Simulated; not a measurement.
CeZn2Ni: equation of state with PBE

The system is CeZn2Ni.

```
Ce Zn Ni
1.0
     3.86439    0.00000    0.00000
     0.00000    3.86439    0.00000
     0.00000    0.00000    4.91927
Ce Zn Ni
1 2 1
Direct
  0.00000 0.00000 0.00000
  0.00000 0.50000 0.50000
  0.50000 0.00000 0.50000
  0.50000 0.50000 0.00000
```

The cell comes from a database or a generator and needn't be the stable form of this composition.

| Item | Value |
| --- | --- |
| Program | unnamed code |
| Task | equation of state |
| Functional | PBE |
| Potentials or basis | built-in PAW |
| Cutoff | 420 eV |
| Density cutoff | 1680 eV |
| k mesh | 7 × 7 × 6 |
| Occupations | fermi-dirac, width 0.05 eV |
| Spin | collinear spin, ferromagnetic start |
| Starting moments | [1.0, 0.0, 0.0, 1.0] μB |

* Equilibrium volume: 18.49 Å³/atom
* Bulk modulus at fixed shape and positions: 71 GPa
* Pressure derivative of the bulk modulus: 4.8

Energy against volume, from the lowest point:
```tsv
volume (Å³/atom)	energy (meV/atom)
17.264	20.51
17.631	9.58
17.998	2.89
18.365	0.00
18.733	0.51
19.100	4.05
19.467	10.25
```

All runs of the series together: 2.2 min on 2 threads of Arm Neoverse V1, on a shared host.

Caveat: the cell was scaled at fixed shape and fractional positions, which overstates the stiffness of a crystal with free parameters, most of all of layers and chains; without U or exact exchange the f levels are misplaced, which can close gaps and shift moments and volumes. The state reached can hang on the start; a lower one may exist.
